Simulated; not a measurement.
# Ta3Ru: scans of the energy surface, part 2 of 2

This session takes Ta3Ru and sets out to disturb the structure and relax it again and break the symmetry and see whether a relaxation comes back.

DFT r2SCAN, scalar-relativistic, plane waves, PAW.

**8. Relaxation of the disturbed structure**

input.yaml reads:

```yaml
crystal:
  lattice:
    - [1.6547985332, -2.3354608858, 0.0]
    - [1.6547985332, 2.3354608858, 0.0]
    - [0.0, 0.0, 8.7403949546]
  atoms:
    - { symbol: Ta, position: [0.556370212, 0.5381084601, 0.798210799] }
    - { symbol: Ta, position: [-0.0187900707, -0.01270282, 0.4887096094] }
    - { symbol: Ta, position: [0.4812099293, 0.48729718, 0.2243699823] }
    - { symbol: Ru, position: [-0.0187900707, -0.01270282, -0.0112903906] }
basis:
  ecutwfc: 500
kpoints:
  mp_grid: { grid: [12, 12, 4] }
hamiltonian:
  xc: r2scan
scf:
  occupations: { method: gaussian, width: 0.15 }
output:
  forces: true
  stress: true
  eigenvalues: true
  write_density: true
  write_potential: true
  elf: true
  volumetric_format: npy
relax:
  adjacent_minimum: "off"
  f_tol: 0.01
  max_steps: 80
  cell: { stress_tol: 0.1 }
```

The run is started by

```console
dft run input.yaml --threads 2 --pin off --max-ram 5120MiB --backend cpu --events-out ev --progress --plain --runs-dir out
```

The program printed:

```text
Warning: RAYON_NUM_THREADS=2 ignored (pool sized by the plan → 2); use --threads N
Engine: dft, aarch64-unknown-linux-gnu
Pseudopotentials: kind: paw
Pseudopotential: Ta, paw, valence charge 13, recommended cutoff 500 eV (meta_gga), Ta.paw
Pseudopotential: Ru, paw, valence charge 16, recommended cutoff 500 eV (meta_gga), Ru.paw
Functional definition: r2SCAN
  parameter k0 = 0.174
  parameter k1 = 0.065
  parameter a1 = 4.9479
  exchange = r2scan_x(k0 = k0, k1 = k1, a1 = a1)
  correlation = r2scan_c
Crystal: 4 atoms, lattice volume = 67.558 Å³
Basis set: ecut = 500 eV, 1705 PW (Γ), exchange–correlation on 96×96×256 points (64 copies of the dense FFT grid, shifted against one another)
Bands: 33, of which v1, the nominal top of the filled ones, is band 28 counted from 1 (27 counted from 0)
Symmetry: 1 space group operations
Space group: P1 (ITA 1), of the structure as read, at distance tolerance 4.1e-5 Å
k-points: 292 of 576 (time reversal used)
Non-local potential: Ta, projectors of the file, l = 0: 3, l = 1: 2, l = 2: 2, l = 3: 1
Non-local potential: Ru, projectors of the file, l = 0: 3, l = 1: 2, l = 2: 2, l = 3: 1
PAW form: soft (Blöchl's): semilocal exchange-correlation on the pseudo side does not see the compensation charge
PAW frozen core: Ta, regenerated for the run's functional (the file was generated under x = pbe(κ = 0.804, μ = 0.2195149727645171), c = pbe(β = 0.06672455060314922))
PAW frozen core: Ru, regenerated for the run's functional (the file was generated under x = pbe(κ = 0.804, μ = 0.2195149727645171), c = pbe(β = 0.06672455060314922))
PAW one-centre angular grid: Ta, 590 points (default); XC on 160 Gauss nodes
PAW one-centre angular grid: Ru, 590 points (default); XC on 160 Gauss nodes
Initial density: superposition of atomic densities (neutral atoms: chi_scale 0, normalization atom), corrected by the library's trained network
Initial wavefunctions: pseudopotential atomic-orbital guess
Functional: x = r2scan, c = r2scan; τ floored in thin density (d = 2e-4 eV/Å³)
SCF iter   1: F=—  HF=-35722.885996 eV  |F-HF|=—  |Δ(HF+E_count)|=         —  Δρ=1.47e-2  dr2=5.18e-1  dr2_τ=9.21e-2  ethr=1.77e-3  ⟨swp⟩=4.8  Hψ=34707  notcnv=0
preconditioner: auto → Kerker (q_TF=auto, 2.636 Å⁻¹)  [metal: Δε(μ)=0.005 eV  Ē_g=5.054 eV  σ=0.150 eV  W_gap=0.02  n_scr=18 (ndim 8)  ℏωp=21.7 eV  f_vac=0.000  D(μ)=3.81/eV (n_scr^D=46)]
SCF iter   2: F=—  HF=-35722.930849 eV  |F-HF|=—  |Δ(HF+E_count)|=   4.49e-2  Δρ=7.80e-3  dr2=5.98e-2  dr2_τ=1.29e-2  ethr=9.42e-4  ⟨swp⟩=1.2  Hψ=12059  notcnv=0
SCF iter   3: F=—  HF=-35722.931176 eV  |F-HF|=—  |Δ(HF+E_count)|=   3.27e-4  Δρ=3.89e-3  dr2=1.36e-2  dr2_τ=1.23e-3  ethr=1.09e-4  ⟨swp⟩=2.0  Hψ=11131  notcnv=0
SCF iter   4: F=—  HF=-35722.932644 eV  |F-HF|=—  |Δ(HF+E_count)|=   1.47e-3  Δρ=1.63e-3  dr2=3.59e-3  dr2_τ=1.76e-4  ethr=2.47e-5  ⟨swp⟩=1.2  Hψ=9739  notcnv=0
SCF iter   5: F=—  HF=-35722.932739 eV  |F-HF|=—  |Δ(HF+E_count)|=   9.52e-5  Δρ=3.95e-4  dr2=2.43e-4  dr2_τ=1.01e-5  ethr=6.53e-6  ⟨swp⟩=2.4  Hψ=15730  notcnv=0
SCF iter   6: F=—  HF=-35722.932734 eV  |F-HF|=—  |Δ(HF+E_count)|=   5.91e-6  Δρ=8.58e-5  dr2=2.35e-5  dr2_τ=1.43e-6  ethr=4.42e-7  ⟨swp⟩=2.1  Hψ=13489  notcnv=0
SCF iter   7: F=—  HF=-35722.932735 eV  |F-HF|=—  |Δ(HF+E_count)|=   1.53e-6  Δρ=2.48e-5  dr2=8.12e-7  dr2_τ=5.84e-8  ethr=4.27e-8  ⟨swp⟩=1.7  Hψ=10231  notcnv=0
SCF iter   8: F=—  HF=-35722.932735 eV  |F-HF|=—  |Δ(HF+E_count)|=   7.72e-8  Δρ=1.01e-5  dr2=2.68e-7  dr2_τ=1.42e-8  ethr=1.82e-10  ⟨swp⟩=12.2  Hψ=72219  notcnv=0
SCF iter   9: F=-35722.932735 eV  HF=-35722.932735 eV  |F-HF|=3.68e-9  |Δ(HF+E_count)|=  9.46e-11  Δρ=2.83e-6  dr2=7.00e-9  dr2_τ=4.34e-10  ethr=1.82e-10  ⟨swp⟩=8.7  Hψ=58926  notcnv=0
SCF 1 converged in 9 iterations: F = -35722.932735 eV  dr2 = 7.00e-9
relax step   1: F+E_penalty+E_count = -35722.93273511 eV  Δ(F+E_penalty+E_count) = +0.000e0 eV  max|allowed force component| = 5.825e0 eV/Å  Δτ_max = 0.0000 Å  P = +13.389 GPa  Ω = 67.558 Å³  (9 SCF iters, dr2 threshold 1.00e-7 eV, accepted)
Crystal: 4 atoms, lattice volume = 69.174 Å³
Basis set: ecut = 500 eV, 1745 PW (Γ), exchange–correlation on 96×96×256 points (64 copies of the dense FFT grid, shifted against one another)
Initial density: handed on by an earlier stage of this run
Initial wavefunctions: those handed on with the density
SCF iter   1: F=—  HF=-35723.085986 eV  |F-HF|=—  |Δ(HF+E_count)|=         —  Δρ=3.27e-2  dr2=5.52e0  dr2_τ=4.29e0  ethr=3.10e-3  ⟨swp⟩=7.8  Hψ=45662  notcnv=0
preconditioner: auto → Kerker (q_TF=auto, 2.626 Å⁻¹)  [metal: Δε(μ)=0.000 eV  Ē_g=4.696 eV  σ=0.150 eV  W_gap=0.00  n_scr=18 (ndim 8)  ℏωp=21.4 eV  f_vac=0.000  D(μ)=3.69/eV (n_scr^D=38)]
SCF iter   2: F=—  HF=-35723.981954 eV  |F-HF|=—  |Δ(HF+E_count)|=   8.96e-1  Δρ=1.72e-2  dr2=5.68e-1  dr2_τ=7.76e-2  ethr=3.10e-3  ⟨swp⟩=2.2  Hψ=13586  notcnv=0  defer=120
SCF iter   3: F=—  HF=-35723.978745 eV  |F-HF|=—  |Δ(HF+E_count)|=   3.21e-3  Δρ=1.10e-2  dr2=4.49e-1  dr2_τ=2.04e-2  ethr=1.03e-3  ⟨swp⟩=2.0  Hψ=11772  notcnv=0  defer=120
SCF iter   4: F=—  HF=-35723.959134 eV  |F-HF|=—  |Δ(HF+E_count)|=   1.96e-2  Δρ=5.06e-3  dr2=2.91e-2  dr2_τ=2.36e-3  ethr=8.17e-4  ⟨swp⟩=1.0  Hψ=9566  notcnv=0  defer=119
SCF iter   5: F=—  HF=-35723.954886 eV  |F-HF|=—  |Δ(HF+E_count)|=   4.25e-3  Δρ=2.19e-3  dr2=8.46e-3  dr2_τ=6.52e-4  ethr=5.28e-5  ⟨swp⟩=2.0  Hψ=18839  notcnv=0  defer=116
SCF iter   6: F=—  HF=-35723.954438 eV  |F-HF|=—  |Δ(HF+E_count)|=   4.47e-4  Δρ=7.09e-4  dr2=4.83e-4  dr2_τ=1.91e-5  ethr=1.54e-5  ⟨swp⟩=1.0  Hψ=9672  notcnv=0  defer=116
SCF iter   7: F=—  HF=-35723.954429 eV  |F-HF|=—  |Δ(HF+E_count)|=   9.56e-6  Δρ=1.94e-4  dr2=8.06e-5  dr2_τ=4.67e-6  ethr=8.78e-7  ⟨swp⟩=2.1  Hψ=13256  notcnv=0  defer=116
SCF iter   8: F=—  HF=-35723.954429 eV  |F-HF|=—  |Δ(HF+E_count)|=   4.43e-7  Δρ=4.37e-5  dr2=2.19e-6  dr2_τ=4.47e-8  ethr=1.47e-7  ⟨swp⟩=1.0  Hψ=9573  notcnv=0  defer=116
SCF iter   9: F=-35723.954429 eV  HF=-35723.954430 eV  |F-HF|=3.28e-7  |Δ(HF+E_count)|=   2.25e-7  Δρ=1.49e-5  dr2=3.86e-7  dr2_τ=1.96e-8  ethr=7.27e-10  ⟨swp⟩=12.5  Hψ=75099  notcnv=0
SCF 2 converged in 9 iterations: F = -35723.954429 eV  dr2 = 3.86e-7
relax step   2: F+E_penalty+E_count = -35723.95442918 eV  Δ(F+E_penalty+E_count) = -1.022e0 eV  max|allowed force component| = 1.643e0 eV/Å  Δτ_max = 0.1944 Å  P = -2.418 GPa  Ω = 69.174 Å³  energy of the carried Pulay correction = -7.451e-4 eV  (9 SCF iters, dr2 threshold 4.00e-7 eV, accepted)
Crystal: 4 atoms, lattice volume = 65.213 Å³
Basis set: ecut = 500 eV, 1649 PW (Γ), exchange–correlation on 96×96×256 points (64 copies of the dense FFT grid, shifted against one another)
SCF iter   1: F=—  HF=-35723.615349 eV  |F-HF|=—  |Δ(HF+E_count)|=         —  Δρ=6.42e-2  dr2=1.56e1  dr2_τ=4.72e0  ethr=3.10e-3  ⟨swp⟩=7.8  Hψ=42201  notcnv=0
preconditioner: auto → Kerker (q_TF=auto, 2.652 Å⁻¹)  [metal: Δε(μ)=0.002 eV  Ē_g=4.902 eV  σ=0.150 eV  W_gap=0.01  n_scr=18 (ndim 8)  ℏωp=22.1 eV  f_vac=0.000  D(μ)=2.25/eV (n_scr^D=18)]
SCF iter   2: F=—  HF=-35724.173277 eV  |F-HF|=—  |Δ(HF+E_count)|=   5.58e-1  Δρ=5.16e-2  dr2=3.24e0  dr2_τ=6.06e-1  ethr=3.10e-3  ⟨swp⟩=2.9  Hψ=19188  notcnv=0  defer=133
SCF iter   3: F=—  HF=-35724.023662 eV  |F-HF|=—  |Δ(HF+E_count)|=   1.50e-1  Δρ=1.28e-2  dr2=8.58e-1  dr2_τ=1.63e-2  ethr=3.10e-3  ⟨swp⟩=2.0  Hψ=13610  notcnv=0  defer=136
SCF iter   4: F=—  HF=-35723.988223 eV  |F-HF|=—  |Δ(HF+E_count)|=   3.54e-2  Δρ=5.86e-3  dr2=4.47e-2  dr2_τ=2.85e-3  ethr=1.56e-3  ⟨swp⟩=1.1  Hψ=11139  notcnv=0  defer=128
SCF iter   5: F=—  HF=-35723.983316 eV  |F-HF|=—  |Δ(HF+E_count)|=   4.91e-3  Δρ=2.31e-3  dr2=2.12e-2  dr2_τ=5.56e-4  ethr=8.12e-5  ⟨swp⟩=2.0  Hψ=12893  notcnv=0  defer=128
SCF iter   6: F=—  HF=-35723.982351 eV  |F-HF|=—  |Δ(HF+E_count)|=   9.64e-4  Δρ=4.61e-4  dr2=1.71e-4  dr2_τ=1.39e-5  ethr=3.85e-5  ⟨swp⟩=1.0  Hψ=9514  notcnv=0  defer=128
SCF iter   7: F=—  HF=-35723.982356 eV  |F-HF|=—  |Δ(HF+E_count)|=   4.53e-6  Δρ=1.45e-4  dr2=2.06e-5  dr2_τ=3.30e-6  ethr=3.12e-7  ⟨swp⟩=2.0  Hψ=17421  notcnv=0  defer=130
SCF iter   8: F=—  HF=-35723.982357 eV  |F-HF|=—  |Δ(HF+E_count)|=   1.38e-6  Δρ=3.90e-5  dr2=1.61e-6  dr2_τ=1.08e-7  ethr=3.75e-8  ⟨swp⟩=2.1  Hψ=11789  notcnv=0  defer=130
SCF iter   9: F=-35723.982357 eV  HF=-35723.982357 eV  |F-HF|=1.99e-7  |Δ(HF+E_count)|=   2.37e-7  Δρ=1.09e-5  dr2=2.49e-7  dr2_τ=9.37e-9  ethr=7.27e-10  ⟨swp⟩=13.8  Hψ=76682  notcnv=0
SCF 3 converged in 9 iterations: F = -35723.982357 eV  dr2 = 2.49e-7
relax step   3: F+E_penalty+E_count = -35723.98235699 eV  Δ(F+E_penalty+E_count) = -2.793e-2 eV  max|allowed force component| = 9.311e-1 eV/Å  Δτ_max = 0.1981 Å  P = +9.127 GPa  Ω = 65.213 Å³  energy of the carried Pulay correction = +1.114e-3 eV  (9 SCF iters, dr2 threshold 4.00e-7 eV, accepted)
[... 13 lines left out ...]
relax step   4: F+E_penalty+E_count = -35724.13339861 eV  Δ(F+E_penalty+E_count) = -1.510e-1 eV  max|allowed force component| = 5.250e-1 eV/Å  Δτ_max = 0.0984 Å  P = +0.565 GPa  Ω = 67.588 Å³  energy of the carried Pulay correction = -1.364e-5 eV  (9 SCF iters, dr2 threshold 4.00e-7 eV, accepted)
[... 14 lines left out ...]
relax step   5: F+E_penalty+E_count = -35724.16588610 eV  Δ(F+E_penalty+E_count) = -3.249e-2 eV  max|allowed force component| = 2.765e-2 eV/Å  Δτ_max = 0.0446 Å  P = -0.010 GPa  Ω = 67.545 Å³  energy of the carried Pulay correction = +6.025e-6 eV  (9 SCF iters, dr2 threshold 4.00e-7 eV, accepted)
[... 11 lines left out ...]
relax step   6: F+E_penalty+E_count = -35724.16691619 eV  Δ(F+E_penalty+E_count) = -1.030e-3 eV  max|allowed force component| = 2.190e-2 eV/Å  Δτ_max = 0.0022 Å  P = -0.079 GPa  Ω = 67.590 Å³  energy of the carried Pulay correction = -1.467e-5 eV  (7 SCF iters, dr2 threshold 4.00e-7 eV, accepted)
[... 12 lines left out ...]
relax step   7: F+E_penalty+E_count = -35724.16718011 eV  Δ(F+E_penalty+E_count) = -2.639e-4 eV  max|allowed force component| = 8.186e-3 eV/Å  Δτ_max = 0.0019 Å  P = -0.086 GPa  Ω = 67.613 Å³  energy of the carried Pulay correction = -2.536e-5 eV  (7 SCF iters, dr2 threshold 4.00e-7 eV, accepted)
[... 10 lines left out ...]
relax step   8: F+E_penalty+E_count = -35724.16722062 eV  Δ(F+E_penalty+E_count) = -4.051e-5 eV  max|allowed force component| = 1.022e-3 eV/Å  Δτ_max = 0.0004 Å  P = +0.006 GPa  Ω = 67.585 Å³  energy of the carried Pulay correction = -1.254e-5 eV  (6 SCF iters, dr2 threshold 5.78e-8 eV, accepted)
Initial wavefunctions: pseudopotential atomic-orbital guess (no wavefunctions were taken with the density)
iter 1 solved again at ethr=1.15e-7 eV; its pass at ethr=3.10e-3 eV (dr2=6.33e-5 eV) is discarded
SCF iter   1: F=—  HF=-35724.167217 eV  |F-HF|=—  |Δ(HF+E_count)|=         —  Δρ=6.85e-5  dr2=7.11e-8  dr2_τ=1.76e-8  ethr=1.15e-7  ⟨swp⟩=3.9  Hψ=63103  notcnv=0
SCF iter   2: F=—  HF=-35724.167226 eV  |F-HF|=—  |Δ(HF+E_count)|=   8.99e-6  Δρ=3.48e-5  dr2=2.77e-8  dr2_τ=2.78e-7  ethr=1.29e-10  ⟨swp⟩=2.8  Hψ=15964  notcnv=0
SCF iter   3: F=—  HF=-35724.167229 eV  |F-HF|=—  |Δ(HF+E_count)|=   2.79e-6  Δρ=1.19e-5  dr2=3.38e-8  dr2_τ=3.13e-8  ethr=5.04e-11  ⟨swp⟩=2.0  Hψ=13007  notcnv=0
SCF iter   4: F=—  HF=-35724.167229 eV  |F-HF|=—  |Δ(HF+E_count)|=   3.35e-7  Δρ=8.80e-7  dr2=9.95e-10  dr2_τ=9.50e-11  ethr=5.04e-11  ⟨swp⟩=2.1  Hψ=11308  notcnv=0
SCF iter   5: F=-35724.167229 eV  HF=-35724.167229 eV  |F-HF|=0.00e0  |Δ(HF+E_count)|=  1.16e-10  Δρ=3.04e-7  dr2=6.62e-11  dr2_τ=1.34e-11  ethr=1.00e-12  ⟨swp⟩=5.5  Hψ=51174  notcnv=0
SCF 9 converged in 5 iterations: F = -35724.167229 eV  dr2 = 6.62e-11
relax step   9: F+E_penalty+E_count = -35724.16722923 eV  Δ(F+E_penalty+E_count) = -8.605e-6 eV  max|allowed force component| = 9.627e-4 eV/Å  Δτ_max = 0.0000 Å  P = +0.004 GPa  Ω = 67.585 Å³  stress off target by 6.37e-3 GPa  SCF on the basis re-selected at this cell (its energy is not comparable with the rows above)  (5 SCF iters)
basis re-selected at this cell: Δ(F+E_penalty+E_count) = -8.605e-6 eV, ΔP = -0.002 GPa vs the last step (what re-selecting the basis moved, of the pressure what is left beyond the Pulay correction that the steps carried, after the strain that the cell walked since its last selection, with what the two solves' SCF thresholds leave and, on support functions, any second-order correction that the steps lacked; it is no measure of the basis error at this ecutwfc). This SCF's stress stands 6.37e-3 GPa from its target on what of the cell is left free (relax.cell.stress_tol is 1.00e-1 GPa) and its largest allowed force component is 9.63e-4 eV/Å (relax.f_tol is 1.00e-2 eV/Å): within both
SCF converged after 5 iterations
Free energy (F): -35724.167229 eV
Harris-Foulkes:  -35724.167229 eV  (|F-HF|=0.00e0)
Internal energy: -35724.121330 eV  (E = F + TS)
E sigma→0 (E₀):  -35724.144280 eV
Entropy (-TS):   -0.045899 eV (-11.475 meV/atom)
Fermi energy:    19.678513 eV
--- Per-component energies (eV) ---
  E_band       = -441.244926
  E_kinetic    = 1615.505674
  E_local      = -3304.515354  (includes V_loc(G=0)·N_el)
  E_nonlocal   = 388.204298
  E_hartree    = 1165.454672
  E_xc         = -797.732378
  E_vxc        = -933.448030  (∫ρ·V_xc dr)
  E_paw        = -28748.279816  (= ΣΔE_a)
  E_vpaw       = -590.392929  (= ΣTr[D̂ρ^β])
  E_aug_tail   = 0.000339  (compensation charges beyond the density's cutoff)
  E_vtau       = 52.491898  (kinetic-family band-sum trace: ∫τ·v_τ [+ j·A + Jᵃ·Aᵃ] dr)
  E_ewald      = -6040.178968
  E_core_change = -2.579796  (= ΣΔE_core)
  E_smearing   = -0.045899  (= −TS)
  E_closure    = -0.000000  (closes the sum)
  Σ components = -35724.167229   (vs F -35724.167229, Δ=0.00e0)
--- Forces (eV/Å), atoms counted from 1 ---
  atom   1  Ta    -0.00001172     0.00010470    -0.00093144
  atom   2  Ta    -0.00005070    -0.00017283    -0.00009726
  atom   3  Ta     0.00000029     0.00006027     0.00096319
  atom   4  Ru     0.00006208     0.00000806     0.00006760
  max |Σ_I F_I| component: 2.08e-6 eV/Å
--- Stress (GPa, compression-positive) ---
        0.000786       0.000015       0.000272
        0.000015       0.005314      -0.000159
        0.000272      -0.000159       0.006335
  P = ⅓ Tr σ = 0.0041 GPa (0.041 kbar)
--- Band table (eV; the first three rows and the last of 292) ---
  k-point 0: bands = ["-55.2460", "-49.6230", "-49.6188", "-49.2436", "-24.5655", "-24.3586", "-24.1532", "-15.8622", "-15.6046", "-15.1856", "-15.1452", "-14.9584", "-14.9578", "-14.8995", "-14.7116", "-14.6002", "11.1676", "13.4893", "13.9733", "14.3540", "16.1057", "17.3807", "18.2520", "18.3720", "18.6618", "18.7840", "19.1951", "19.6619", "20.0999", "20.7998", "21.6920", "21.9395", "22.6028"]
  k-point 1: bands = ["-55.2460", "-49.6240", "-49.6177", "-49.2437", "-24.5655", "-24.3587", "-24.1531", "-15.8794", "-15.5794", "-15.1912", "-15.1390", "-14.9584", "-14.9579", "-14.9076", "-14.7123", "-14.6002", "11.3656", "12.7714", "14.2933", "14.5501", "16.1145", "17.4185", "18.1541", "18.2798", "18.8641", "18.9766", "19.1955", "19.9711", "19.9878", "20.6799", "21.1145", "21.4950", "23.0180"]
  k-point 2: bands = ["-55.2460", "-49.6248", "-49.6170", "-49.2437", "-24.5655", "-24.3587", "-24.1531", "-15.8942", "-15.5563", "-15.1956", "-15.1339", "-14.9583", "-14.9579", "-14.9161", "-14.7129", "-14.6002", "11.8740", "11.9970", "14.3439", "14.7511", "16.1235", "17.4586", "18.0351", "18.2765", "19.1396", "19.1958", "19.2466", "19.8213", "20.1392", "20.7449", "20.7869", "20.9058", "23.1740"]
  k-point 291: bands = ["-55.1882", "-49.5127", "-49.5084", "-49.1373", "-24.5538", "-24.5282", "-24.4904", "-16.0406", "-15.9867", "-15.6412", "-15.5820", "-15.5771", "-15.5609", "-15.3794", "-15.1256", "-14.8528", "14.5841", "14.8459", "14.9083", "15.4331", "15.8877", "15.9001", "16.0536", "18.3942", "19.0059", "19.0478", "20.4325", "20.8335", "22.5140", "22.7577", "22.8086", "23.4197", "24.2218"]
--- Relaxed structure (8 steps of the walk, 8 accepted, 1 SCFs on fresh bases) ---
  F+E_penalty+E_count = -35724.16722923 eV   max|allowed force component| = 9.627e-4 eV/Å   (the final SCF, on the basis selected at the relaxed cell)
  cell:  # Å, volume = 67.5852 Å³
    - [1.6573273586281234, -2.333800638213054, -4.5268567839233416e-6]
    - [1.6573270151167911, 2.333800394816963, 5.456987900685878e-7]
    - [-1.0513936453540464e-5, 9.491946410967197e-6, 8.736741943265988]
  atoms:
    - { symbol: Ta, position: [0.5000042232394086, 0.4999972501607863, 0.7643884501919744] }
    - { symbol: Ta, position: [-6.257636824102267e-6, 1.153730403964603e-5, 0.5000008794955696] }
    - { symbol: Ta, position: [0.5000015200964881, 0.4999985822833424, 0.23561137480001945] }
    - { symbol: Ru, position: [5.142009271783841e-7, -7.369648168502293e-6, -7.04387563632924e-7] }
```

Run time: 11 min. Hardware: 2 threads of Arm Neoverse V1, shared host; peak memory 0.96 GiB.

Step by step:

| step | energy from step 1 (eV/cell) | largest force component (eV/Å) | pressure (GPa) | volume (Å³) |
| --- | --- | --- | --- | --- |
| 1 | 0.0000 | 5.8251 | 13.39 | 67.56 |
| 2 | -1.0217 | 1.6429 | -2.42 | 69.17 |
| 3 | -1.0496 | 0.9311 | 9.13 | 65.21 |
| 4 | -1.2007 | 0.5250 | 0.56 | 67.59 |
| 5 | -1.2332 | 0.0276 | -0.01 | 67.55 |
| 6 | -1.2342 | 0.0219 | -0.08 | 67.59 |
| 7 | -1.2344 | 0.0082 | -0.09 | 67.61 |
| 8 | -1.2345 | 0.0010 | 0.01 | 67.59 |
| 9 | -1.2345 | 0.0010 | 0.00 | 67.59 |

Step 1 is the start. Step 9 repeats the geometry before it on a plane-wave basis chosen anew for that cell, so its energy need not be comparable with the rows above.

|  | before | after | change |
| --- | --- | --- | --- |
| a (Å) | 2.862 | 2.862 | 0.0 % |
| b (Å) | 2.862 | 2.862 | 0.0 % |
| c (Å) | 8.740 | 8.737 | 0.0 % |
| γ (°) | 109.36 | 109.24 | -0.1 % |
| volume (Å³/atom) | 16.89 | 16.90 | 0.0 % |
| shortest distance (Å) | 2.206 | 2.643 | +19.8 % |
| space group (0.01 Å) | P1 | Cmmm | changed |

The maps below are laid out on this run's own conventional cell (a, b, c = 3.315, 4.668, 8.737 Å).

Density in a lattice plane of the grid's cell (edges 3.31 and 8.74 Å, at 0.000 of the third edge), which holds Ta and Ru.

Ten even steps from '0' (0.22 e/Å³) to '9' (10.04 e/Å³):
```
7520000025
1000000000
0000111000
0002444200
0002434200
0001232100
0000000000
1000000000
4310000013
2420000024
4310000013
1000000000
0000000000
0001232100
0002434200
0002444200
0000111000
1000000000
7520000025
9830000038
```
Columns run along the first of these edges and rows up along the second, over one cell in 10 and 20 even steps from the bottom left corner. Atoms in the plane (fractional): Ta at (0.50, 0.76), Ta at (0.00, 0.50), Ta at (0.50, 0.24), Ru at (0.00, 0.00).

ELF in the same plane.

Ten even steps from '0' (0.00) to '9' (0.72):
```
8973444379
5544222445
4434787434
6328858823
6339616933
7526999625
4443333344
6534555435
8972474279
0593252395
8972474279
6534555435
4443333344
7526999625
6339616933
6328858823
4434787434
5544222445
8973444379
1783353387
```
Columns run along the first of these edges and rows up along the second, over one cell in 10 and 20 even steps from the bottom left corner. Atoms in the plane (fractional): Ta at (0.50, 0.76), Ta at (0.00, 0.50), Ta at (0.50, 0.24), Ru at (0.00, 0.00).

Both are smooth fields of the valence electrons: close to the nuclei they are not physical.

The highest ELF values outside the cores: 0.59 between the atoms, 1.8 Å from Ta.

**9. Summary of results**

This closing draws on all 2 parts. Changes of volume or cell count from the first structure of part 1.

| quantity | value |
| --- | --- |
| cost of the disturbance (test of stability by relaxation, step 6) | 308.6 meV/atom |
| end of the relaxation, from the reference (test of stability by relaxation, step 6) | -0.0 meV/atom |
| final space group (test of stability by relaxation, step 6) | Cmmm (tolerance 0.05 Å; reference Cmmm) |
| volume change (test of stability by relaxation, step 6) | +0.04 % |

**Reading.** Symmetry broken, then relaxed, step 3: this part did not finish, so it gives no result. Test of stability by relaxation, step 6: the relaxation returns to the undisturbed structure, within 1.5 meV/atom: a sign of a true local minimum against this disturbance. The runs treat Ta without spin-orbit coupling.
